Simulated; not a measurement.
# Ta2Tl: a trial structure relaxed, part 2 of 3

Aim: relax a trial structure of Ta2Tl and see where it ends, then test the end with a random kick.

DFT PBE, scalar-relativistic, plane waves, PAW. The steps go on from the part before.

## Step 4: Final relaxation

The end of the coarse run is made exact in the group found at a tolerance of 0.06 Å and reduced to its primitive cell.

Input file input.yaml:

```yaml
crystal:
  lattice:
    - [0.0, 3.2466966475, 3.2466966475]
    - [3.2466966475, 0.0, 3.2466966475]
    - [3.2466966475, 3.2466966475, 0.0]
  atoms:
    - { symbol: Ta, position: [0.75, 0.75, 0.75] }
    - { symbol: Ta, position: [0.25, 0.25, 0.25] }
    - { symbol: Tl, position: [0.0, 0.0, 0.0] }
basis:
  ecutwfc: 420
kpoints:
  mp_grid: { grid: [12, 12, 12] }
hamiltonian:
  xc: pbe
scf:
  occupations: { method: gaussian, width: 0.1 }
output:
  forces: true
  stress: true
  eigenvalues: true
relax:
  adjacent_minimum: "off"
  f_tol: 0.01
  max_steps: 80
  cell: { stress_tol: 0.05 }
```

On the command line:

```console
> dft run input.yaml --threads 1 --pin off --max-ram 2560MiB --backend cpu --events-out ev --progress --plain --runs-dir out
```

Standard output:

```text
Warning: RAYON_NUM_THREADS=1 ignored (pool sized by the plan → 1); use --threads N
Engine: dft, x86_64-unknown-linux-gnu
Pseudopotentials: kind: paw
Pseudopotential: Ta, paw, valence charge 13, recommended cutoff 420 eV (normal), Ta.paw
Pseudopotential: Tl, paw, valence charge 13, recommended cutoff 420 eV (normal), Tl.paw
Functional definition: PBE
  parameter kappa = 0.804
  parameter beta = 0.06672455060314922
  exchange = pbe_x(kappa = kappa, mu = beta*pi^2/3)
  correlation = pbe_c(beta = beta)
Crystal: 3 atoms, lattice volume = 68.447 Å³
Basis set: ecut = 420 eV, 1363 PW (Γ), exchange–correlation on 64×64×64 points (8 copies of the dense FFT grid, shifted against one another)
Bands: 24, of which v1, the nominal top of the filled ones, is band 20 counted from 1 (19 counted from 0)
Symmetry: 48 space group operations
Space group: Fm-3m (ITA 225), of the structure as read, at distance tolerance 4.1e-5 Å
k-points: 72 of 1728
Non-local potential: Ta, projectors of the file, l = 0: 3, l = 1: 2, l = 2: 2, l = 3: 1
Non-local potential: Tl, projectors of the file, l = 0: 2, l = 1: 2, l = 2: 2, l = 3: 1
PAW form: soft (Blöchl's): semilocal exchange-correlation on the pseudo side does not see the compensation charge
PAW one-centre angular grid: Ta, 590 points (default); XC on 64 Gauss nodes
PAW one-centre angular grid: Tl, 590 points (default); XC on 64 Gauss nodes
Initial density: superposition of atomic densities (neutral atoms: chi_scale 0, normalization atom), corrected by the library's trained network
Initial wavefunctions: pseudopotential atomic-orbital guess
Functional: x = pbe(κ = 0.804, μ = 0.2195149727645171), c = pbe(β = 0.06672455060314922)
SCF iter   1: F=—  HF=-31304.886495 eV  |F-HF|=—  |Δ(HF+E_count)|=         —  Δρ=4.94e-3  dr2=2.12e-2  ethr=1.77e-3  ⟨swp⟩=5.4  Hψ=7500  notcnv=0
preconditioner: auto → Kerker (q_TF=auto, 2.484 Å⁻¹)  [metal: Δε(μ)=0.036 eV  Ē_g=8.127 eV  σ=0.100 eV  W_gap=0.20  n_scr=14 (ndim 8)  ℏωp=21.5 eV  f_vac=0.000  D(μ)=1.70/eV (n_scr^D=14)]
SCF iter   2: F=—  HF=-31304.883868 eV  |F-HF|=—  |Δ(HF+E_count)|=   2.63e-3  Δρ=3.14e-3  dr2=1.03e-2  ethr=5.44e-5  ⟨swp⟩=1.0  Hψ=2304  notcnv=0  defer=1
SCF iter   3: F=—  HF=-31304.881525 eV  |F-HF|=—  |Δ(HF+E_count)|=   2.34e-3  Δρ=7.80e-4  dr2=9.92e-4  ethr=2.64e-5  ⟨swp⟩=2.0  Hψ=2061  notcnv=0  defer=1
SCF iter   4: F=—  HF=-31304.881322 eV  |F-HF|=—  |Δ(HF+E_count)|=   2.03e-4  Δρ=2.79e-4  dr2=6.94e-5  ethr=2.54e-6  ⟨swp⟩=2.0  Hψ=2013  notcnv=0  defer=1
SCF iter   5: F=—  HF=-31304.881339 eV  |F-HF|=—  |Δ(HF+E_count)|=   1.69e-5  Δρ=5.22e-5  dr2=1.70e-6  ethr=1.78e-7  ⟨swp⟩=2.0  Hψ=2129  notcnv=0  defer=1
SCF iter   6: F=-31304.881341 eV  HF=-31304.881340 eV  |F-HF|=8.31e-8  |Δ(HF+E_count)|=   1.55e-6  Δρ=1.23e-5  dr2=7.56e-8  ethr=2.56e-10  ⟨swp⟩=5.2  Hψ=7428  notcnv=0
SCF 1 converged in 6 iterations: F = -31304.881341 eV  dr2 = 7.56e-8
relax step   1: F+E_penalty+E_count = -31304.88134058 eV  Δ(F+E_penalty+E_count) = +0.000e0 eV  max|allowed force component| = 1.079e-17 eV/Å  Δτ_max = 0.0000 Å  P = -0.491 GPa  Ω = 68.447 Å³  (6 SCF iters, dr2 threshold 1.00e-7 eV, accepted)
Crystal: 3 atoms, lattice volume = 67.641 Å³
Initial density: handed on by an earlier stage of this run
Initial wavefunctions: those handed on with the density
iter 1 solved again at ethr=1.75e-6 eV; its pass at ethr=3.10e-3 eV (dr2=6.81e-4 eV) is discarded
SCF iter   1: F=—  HF=-31304.880347 eV  |F-HF|=—  |Δ(HF+E_count)|=         —  Δρ=7.98e-4  dr2=7.35e-4  ethr=1.75e-6  ⟨swp⟩=2.1  Hψ=9085  notcnv=0
preconditioner: auto → Kerker (q_TF=auto, 2.489 Å⁻¹)  [metal: Δε(μ)=0.031 eV  Ē_g=8.197 eV  σ=0.100 eV  W_gap=0.17  n_scr=14 (ndim 8)  ℏωp=21.7 eV  f_vac=0.000  D(μ)=1.73/eV (n_scr^D=14)]
SCF iter   2: F=—  HF=-31304.880199 eV  |F-HF|=—  |Δ(HF+E_count)|=   1.48e-4  Δρ=4.32e-4  dr2=2.11e-4  ethr=1.75e-6  ⟨swp⟩=2.2  Hψ=2201  notcnv=0
SCF iter   3: F=—  HF=-31304.880135 eV  |F-HF|=—  |Δ(HF+E_count)|=   6.36e-5  Δρ=8.88e-5  dr2=7.92e-6  ethr=5.42e-7  ⟨swp⟩=2.0  Hψ=2496  notcnv=0
SCF iter   4: F=—  HF=-31304.880134 eV  |F-HF|=—  |Δ(HF+E_count)|=   1.37e-6  Δρ=2.59e-5  dr2=8.68e-7  ethr=2.03e-8  ⟨swp⟩=2.0  Hψ=2545  notcnv=0
iter 5 did not close the SCF: its close was put off for the readings that it lacked (scf_convergence_deferred on its scf_iter line)
SCF iter   5: F=-31304.880134 eV  HF=-31304.880134 eV  |F-HF|=2.20e-8  |Δ(HF+E_count)|=   1.09e-7  Δρ=8.96e-6  dr2=9.23e-8  ethr=2.22e-9  ⟨swp⟩=2.0  Hψ=2386  notcnv=0
SCF iter   6: F=-31304.880134 eV  HF=-31304.880134 eV  |F-HF|=2.33e-10  |Δ(HF+E_count)|=   9.17e-9  Δρ=1.74e-6  dr2=3.07e-9  ethr=2.37e-10  ⟨swp⟩=2.4  Hψ=5361  notcnv=0
SCF 2 converged in 6 iterations: F = -31304.880134 eV  dr2 = 3.07e-9
relax step   2: F+E_penalty+E_count = -31304.88013399 eV  Δ(F+E_penalty+E_count) = +1.207e-3 eV  max|allowed force component| = 3.932e-17 eV/Å  Δτ_max = 0.0000 Å  P = +1.103 GPa  Ω = 67.641 Å³  energy of the carried Pulay correction = +2.878e-4 eV  (6 SCF iters, dr2 threshold 3.00e-7 eV, rejected (line search))
Crystal: 3 atoms, lattice volume = 68.197 Å³
iter 1 solved again at ethr=8.47e-7 eV; its pass at ethr=3.10e-3 eV (dr2=3.30e-4 eV) is discarded
SCF iter   1: F=—  HF=-31304.881924 eV  |F-HF|=—  |Δ(HF+E_count)|=         —  Δρ=5.54e-4  dr2=3.59e-4  ethr=8.47e-7  ⟨swp⟩=2.1  Hψ=9038  notcnv=0
preconditioner: auto → Kerker (q_TF=auto, 2.486 Å⁻¹)  [metal: Δε(μ)=0.039 eV  Ē_g=8.194 eV  σ=0.100 eV  W_gap=0.22  n_scr=14 (ndim 8)  ℏωp=21.6 eV  f_vac=0.000  D(μ)=1.71/eV (n_scr^D=14)]
SCF iter   2: F=—  HF=-31304.881852 eV  |F-HF|=—  |Δ(HF+E_count)|=   7.20e-5  Δρ=3.00e-4  dr2=1.03e-4  ethr=8.47e-7  ⟨swp⟩=2.2  Hψ=2203  notcnv=0
SCF iter   3: F=—  HF=-31304.881817 eV  |F-HF|=—  |Δ(HF+E_count)|=   3.44e-5  Δρ=6.19e-5  dr2=3.90e-6  ethr=2.64e-7  ⟨swp⟩=2.0  Hψ=2487  notcnv=0
SCF iter   4: F=—  HF=-31304.881820 eV  |F-HF|=—  |Δ(HF+E_count)|=   2.83e-6  Δρ=1.80e-5  dr2=4.20e-7  ethr=9.99e-9  ⟨swp⟩=2.0  Hψ=2545  notcnv=0
SCF iter   5: F=—  HF=-31304.881820 eV  |F-HF|=—  |Δ(HF+E_count)|=   5.56e-8  Δρ=6.11e-6  dr2=4.65e-8  ethr=1.08e-9  ⟨swp⟩=2.0  Hψ=2363  notcnv=0
SCF iter   6: F=—  HF=-31304.881820 eV  |F-HF|=—  |Δ(HF+E_count)|=   4.27e-9  Δρ=1.32e-6  dr2=1.68e-9  ethr=1.19e-10  ⟨swp⟩=2.0  Hψ=2087  notcnv=0
SCF iter   7: F=—  HF=-31304.881820 eV  |F-HF|=—  |Δ(HF+E_count)|=  2.33e-10  Δρ=3.97e-7  dr2=1.09e-10  ethr=4.32e-12  ⟨swp⟩=2.1  Hψ=2533  notcnv=0
SCF iter   8: F=-31304.881820 eV  HF=-31304.881820 eV  |F-HF|=7.28e-12  |Δ(HF+E_count)|=  3.64e-12  Δρ=4.85e-8  dr2=1.24e-12  ethr=1.00e-12  ⟨swp⟩=6.0  Hψ=7795  notcnv=0
SCF 3 converged in 8 iterations: F = -31304.881820 eV  dr2 = 1.24e-12
relax step   3: F+E_penalty+E_count = -31304.88182000 eV  Δ(F+E_penalty+E_count) = -4.794e-4 eV  max|allowed force component| = 7.864e-17 eV/Å  Δτ_max = 0.0000 Å  P = -0.007 GPa  Ω = 68.197 Å³  energy of the carried Pulay correction = +8.903e-5 eV  (8 SCF iters, accepted)
Initial wavefunctions: pseudopotential atomic-orbital guess (no wavefunctions were taken with the density)
iter 1 solved again at ethr=2.84e-9 eV; its pass at ethr=3.10e-3 eV (dr2=1.11e-6 eV) is discarded
SCF iter   1: F=—  HF=-31304.881720 eV  |F-HF|=—  |Δ(HF+E_count)|=         —  Δρ=7.24e-6  dr2=5.38e-9  ethr=2.84e-9  ⟨swp⟩=4.1  Hψ=13844  notcnv=0
preconditioner: auto → Kerker (q_TF=auto, 2.486 Å⁻¹)  [metal: Δε(μ)=0.038 eV  Ē_g=8.180 eV  σ=0.100 eV  W_gap=0.21  n_scr=14 (ndim 8)  ℏωp=21.6 eV  f_vac=0.000  D(μ)=1.72/eV (n_scr^D=14)]
SCF iter   2: F=—  HF=-31304.881724 eV  |F-HF|=—  |Δ(HF+E_count)|=   3.93e-6  Δρ=3.79e-6  dr2=1.32e-9  ethr=1.38e-11  ⟨swp⟩=2.0  Hψ=2521  notcnv=0
SCF iter   3: F=—  HF=-31304.881724 eV  |F-HF|=—  |Δ(HF+E_count)|=   1.89e-9  Δρ=4.33e-7  dr2=3.34e-11  ethr=3.40e-12  ⟨swp⟩=2.8  Hψ=3583  notcnv=0
iter 4 did not close the SCF: its close was put off for the readings that it lacked (scf_convergence_deferred on its scf_iter line)
SCF iter   4: F=-31304.881724 eV  HF=-31304.881724 eV  |F-HF|=3.64e-12  |Δ(HF+E_count)|=  3.64e-11  Δρ=3.94e-8  dr2=1.02e-12  ethr=1.00e-12  ⟨swp⟩=1.0  Hψ=1728  notcnv=0
iter 5 did not close the SCF: its close was put off for the readings that it lacked (scf_convergence_deferred on its scf_iter line)
SCF iter   5: F=-31304.881724 eV  HF=-31304.881724 eV  |F-HF|=1.46e-11  |Δ(HF+E_count)|=  1.09e-11  Δρ=7.88e-9  dr2=7.01e-14  ethr=1.00e-12  ⟨swp⟩=1.0  Hψ=1728  notcnv=0
iter 6 did not close the SCF: its close was put off for the readings that it lacked (scf_convergence_deferred on its scf_iter line)
SCF iter   6: F=-31304.881724 eV  HF=-31304.881724 eV  |F-HF|=1.09e-11  |Δ(HF+E_count)|=  2.18e-11  Δρ=2.46e-9  dr2=8.37e-15  ethr=1.00e-12  ⟨swp⟩=1.0  Hψ=1728  notcnv=0
iter 7 did not close the SCF: its close was put off for the readings that it lacked (scf_convergence_deferred on its scf_iter line)
SCF iter   7: F=-31304.881724 eV  HF=-31304.881724 eV  |F-HF|=0.00e0  |Δ(HF+E_count)|=  1.46e-11  Δρ=1.03e-9  dr2=1.31e-15  ethr=1.00e-12  ⟨swp⟩=1.0  Hψ=1728  notcnv=0
SCF iter   8: F=-31304.881724 eV  HF=-31304.881724 eV  |F-HF|=7.28e-12  |Δ(HF+E_count)|=  7.28e-12  Δρ=2.24e-10  dr2=4.61e-17  ethr=1.00e-12  ⟨swp⟩=2.6  Hψ=4548  notcnv=0
SCF 4 converged in 8 iterations: F = -31304.881724 eV  dr2 = 4.61e-17
relax step   4: F+E_penalty+E_count = -31304.88172413 eV  Δ(F+E_penalty+E_count) = +9.588e-5 eV  max|allowed force component| = 7.864e-17 eV/Å  Δτ_max = 0.0000 Å  P = -0.008 GPa  Ω = 68.197 Å³  stress off target by 7.65e-3 GPa  SCF on the basis re-selected at this cell (its energy is not comparable with the rows above)  (8 SCF iters)
basis re-selected at this cell: Δ(F+E_penalty+E_count) = +9.588e-5 eV, ΔP = -0.001 GPa vs the last step (what re-selecting the basis moved, of the pressure what is left beyond the Pulay correction that the steps carried, after the strain that the cell walked since its last selection, with what the two solves' SCF thresholds leave and, on support functions, any second-order correction that the steps lacked; it is no measure of the basis error at this ecutwfc). This SCF's stress stands 7.65e-3 GPa from its target on what of the cell is left free (relax.cell.stress_tol is 5.00e-2 GPa) and its largest allowed force component is 7.86e-17 eV/Å (relax.f_tol is 1.00e-2 eV/Å): within both
SCF converged after 8 iterations
Free energy (F): -31304.881724 eV
Harris-Foulkes:  -31304.881724 eV  (|F-HF|=7.28e-12)
Internal energy: -31304.873132 eV  (E = F + TS)
E sigma→0 (E₀):  -31304.877428 eV
Entropy (-TS):   -0.008593 eV (-2.864 meV/atom)
Fermi energy:    14.338818 eV
--- Per-component energies (eV) ---
  E_band       = -286.947654
  E_kinetic    = 1065.307764
  E_local      = -2349.600587  (includes V_loc(G=0)·N_el)
  E_nonlocal   = 343.064303
  E_hartree    = 851.573203
  E_xc         = -664.787863
  E_vxc        = -547.123710  (∫ρ·V_xc dr)
  E_paw        = -26959.145279  (= ΣΔE_a)
  E_vpaw       = -501.742127  (= ΣTr[D̂ρ^β])
  E_aug_tail   = 0.000298  (compensation charges beyond the density's cutoff)
  E_ewald      = -3591.284969
  E_smearing   = -0.008593  (= −TS)
  E_closure    = 0.000000  (closes the sum)
  Σ components = -31304.881724   (vs F -31304.881724, Δ=0.00e0)
--- Forces (eV/Å), atoms counted from 1 ---
  atom   1  Ta    -0.00000000    -0.00000000    -0.00000000
  atom   2  Ta     0.00000000     0.00000000     0.00000000
  atom   3  Tl    -0.00000000     0.00000000     0.00000000
  max |Σ_I F_I| component: 3.24e-17 eV/Å
--- Stress (GPa, compression-positive) ---
       -0.007645      -0.000000      -0.000000
       -0.000000      -0.007645      -0.000000
       -0.000000      -0.000000      -0.007645
  P = ⅓ Tr σ = -0.0076 GPa (-0.076 kbar)
--- Band table (eV; the first three rows and the last of 72) ---
  k-point 0: bands = ["-54.0058", "-53.9777", "-20.5605", "-20.5605", "-20.5605", "-20.3677", "-20.3677", "-20.3677", "2.5223", "2.5223", "2.5223", "2.6425", "2.6425", "4.6430", "11.4225", "11.4225", "11.4225", "12.8074", "12.8074", "16.8211", "17.2352", "17.2352", "17.2352", "18.6461"]
  k-point 1: bands = ["-54.0053", "-53.9782", "-20.5573", "-20.5573", "-20.5573", "-20.3720", "-20.3711", "-20.3711", "2.5143", "2.5206", "2.5206", "2.6459", "2.6459", "4.7258", "11.3253", "11.4732", "11.4732", "12.8475", "12.8475", "16.9820", "17.0809", "17.1324", "17.1324", "18.2121"]
  k-point 2: bands = ["-54.0039", "-53.9796", "-20.5480", "-20.5480", "-20.5480", "-20.3843", "-20.3810", "-20.3810", "2.4915", "2.5157", "2.5157", "2.6552", "2.6552", "4.9674", "11.0754", "11.6185", "11.6185", "12.9714", "12.9714", "16.4117", "16.8406", "16.8406", "17.4297", "17.4297"]
  k-point 71: bands = ["-53.9916", "-53.9916", "-20.6023", "-20.5934", "-20.4666", "-20.4666", "-20.3413", "-20.3368", "2.4092", "2.4092", "2.4949", "2.6776", "2.7329", "6.9186", "10.6168", "10.6168", "12.7910", "13.4886", "13.6387", "13.6387", "15.3956", "15.3956", "15.6203", "16.2245"]
--- Relaxed structure (3 steps of the walk, 2 accepted, 1 SCFs on fresh bases) ---
  F+E_penalty+E_count = -31304.88172413 eV   max|allowed force component| = 7.864e-17 eV/Å   (the final SCF, on the basis selected at the relaxed cell)
  cell:  # Å, volume = 68.1968 Å³
    - [-4.4584505287836414e-35, 3.242734005234792, 3.242734005234792]
    - [3.242734005234792, 1.528611609868677e-34, 3.242734005234792]
    - [3.242734005234792, 3.242734005234792, 6.36921504111948e-36]
  atoms:
    - { symbol: Ta, position: [0.75, 0.75, 0.75] }
    - { symbol: Ta, position: [0.25, 0.25, 0.25] }
    - { symbol: Tl, position: [9.069164932897863e-36, -2.3107382618242244e-36, -2.1092727810579343e-35] }
```

Run time: 20 s. Hardware: 1 thread of Intel Xeon Platinum 8375C at 2.90GHz (Ice Lake), shared host; peak memory 0.52 GiB.

Step by step:

| step | energy from step 1 (eV/cell) | largest force component (eV/Å) | pressure (GPa) | volume (Å³) |
| --- | --- | --- | --- | --- |
| 1 | 0.0000 | 0.0000 | -0.49 | 68.45 |
| 2 | 0.0012 | 0.0000 | 1.10 | 67.64 |
| 3 | -0.0005 | 0.0000 | -0.01 | 68.20 |
| 4 | -0.0004 | 0.0000 | -0.01 | 68.20 |

Step 1 is the start. Step 4 repeats the geometry before it on a plane-wave basis chosen anew for that cell, so its energy need not be comparable with the rows above. Step 2 was tried and not accepted.

Lengths and angles in the start's conventional setting:

|  | before | after | change |
| --- | --- | --- | --- |
| a (Å) | 6.493 | 6.485 | -0.1 % |
| b (Å) | 6.493 | 6.485 | -0.1 % |
| c (Å) | 6.493 | 6.485 | -0.1 % |
| volume (Å³/atom) | 22.82 | 22.73 | -0.4 % |
| shortest distance (Å) | 2.812 | 2.808 | -0.1 % |
| space group (0.01 Å) | Fm-3m | Fm-3m | same |

The run keeps the 48 symmetry operations of the start, so it could not have lowered the symmetry.

## Step 5: Changed: ecutwfc 300 eV

Input file input.yaml:

```yaml
crystal:
  lattice:
    - [0.0, 3.2427340052, 3.2427340052]
    - [3.2427340052, 0.0, 3.2427340052]
    - [3.2427340052, 3.2427340052, 0.0]
  atoms:
    - { symbol: Ta, position: [0.75, 0.75, 0.75] }
    - { symbol: Ta, position: [0.25, 0.25, 0.25] }
    - { symbol: Tl, position: [0.0, 0.0, 0.0] }
basis:
  ecutwfc: "300 eV"
kpoints:
  mp_grid: { grid: [12, 12, 12] }
hamiltonian:
  xc: pbe
scf:
  occupations: { method: gaussian, width: 0.1 }
output:
  forces: true
  eigenvalues: true
  stress: true
```

On the command line:

```console
> dft run input.yaml --threads 1 --pin off --max-ram 2560MiB --backend cpu --events-out ev --progress --plain --runs-dir out
```

Standard output, shortened:

```text
Warning: basis.ecutwfc = 300 eV is below the records' recommended 420 eV, and the density's cutoff is lower with it unless basis.ecutrho_ratio is high enough to keep the records' density cutoff: compare with a run at a higher cutoff
Warning: RAYON_NUM_THREADS=1 ignored (pool sized by the plan → 1); use --threads N
[...]
[... 4 set-up lines as earlier in the session ...]
[...]
Free energy (F): -31304.793286 eV
[...]
E sigma→0 (E₀):  -31304.788984 eV
Entropy (-TS):   -0.008604 eV (-2.868 meV/atom)
Fermi energy:    14.342144 eV
[...]
--- Forces (eV/Å), atoms counted from 1 ---
  atom   1  Ta     0.00000000    -0.00000000     0.00000000
  atom   2  Ta     0.00000000    -0.00000000     0.00000000
  atom   3  Tl    -0.00000000     0.00000000    -0.00000000
[...]
--- Stress (GPa, compression-positive) ---
        0.145842      -0.000000       0.000000
       -0.000000       0.145842       0.000000
        0.000000       0.000000       0.145842
  P = ⅓ Tr σ = 0.1458 GPa (1.458 kbar)
--- Band table (eV; the first three rows and the last of 72) ---
[... band rows left out ...]
[...]
```

Run time: 2.7 s. Hardware: 1 thread of Intel Xeon Platinum 8375C at 2.90GHz (Ice Lake), shared host; peak memory 0.45 GiB.

```
    run     ending   energy change  pressure (GPa)  gap (eV)  force (eV/Å)  cycles   time
 step 4  converged               0             0.0      0.00          0.00       -   20 s
variant  converged  +29.5 meV/atom             0.1      0.00          0.00       7  2.7 s
```

Changing the cutoff moves the energy by +29.5 meV/atom. The lower cutoff gives the higher energy: the smaller basis describes the state less well. The log warns that the cutoff is under what these potentials recommend, so the shift is basis error. The variant is not converged in its settings.

## Step 6: Kick test: the unmoved cell on a coarse mesh

Input file input.yaml:

```yaml
crystal:
  lattice:
    - [0.0, -3.2427340052, -3.2427340052]
    - [-3.2427340052, 0.0, -3.2427340052]
    - [3.2427340052, 3.2427340052, -6.4854680105]
  atoms:
    - { symbol: Ta, position: [0.875, 0.875, 0.375] }
    - { symbol: Ta, position: [0.375, 0.375, 0.875] }
    - { symbol: Ta, position: [0.625, 0.625, 0.125] }
    - { symbol: Ta, position: [0.125, 0.125, 0.625] }
    - { symbol: Tl, position: [0.5, 0.5, 0.5] }
    - { symbol: Tl, position: [1.0, 0.0, 0.0] }
basis:
  ecutwfc: 420
kpoints:
  mp_grid: { grid: [6, 6, 6] }
hamiltonian:
  xc: pbe
scf:
  occupations: { method: gaussian, width: 0.2 }
  lower_state_search: "off"
output:
  forces: true
  stress: true
  eigenvalues: true
```

On the command line:

```console
> dft run input.yaml --threads 1 --pin off --max-ram 2560MiB --backend cpu --events-out ev --progress --plain --runs-dir out
```

Standard output, shortened:

```text
[...]
SCF converged after 7 iterations
Free energy (F): -62609.782798 eV
[...]
E sigma→0 (E₀):  -62609.740635 eV
Entropy (-TS):   -0.084327 eV (-14.054 meV/atom)
Fermi energy:    14.366772 eV
[...]
--- Forces (eV/Å), atoms counted from 1 ---
  atom   1  Ta     0.00987509     0.00987509    -0.00987509
  atom   2  Ta     0.00987509     0.00987509    -0.00987509
  atom   3  Ta    -0.00987509    -0.00987509     0.00987509
  atom   4  Ta    -0.00987509    -0.00987509     0.00987509
  atom   5  Tl     0.00000000    -0.00000000     0.00000000
  atom   6  Tl     0.00000000    -0.00000000    -0.00000000
[...]
--- Stress (GPa, compression-positive) ---
        0.048598      -0.050607       0.050607
       -0.050607       0.048598       0.050607
        0.050607       0.050607       0.048598
  P = ⅓ Tr σ = 0.0486 GPa (0.486 kbar)
--- Band table (eV; the first three rows and the last of 32) ---
[...]
```

It took 6.8 s on 1 thread of Intel Xeon Platinum 8375C at 2.90GHz (Ice Lake), shared host; peak memory 0.56 GiB.

The cell holds 6 atoms, 2 times the relaxed one.

(Continued in part 3 of 3.)
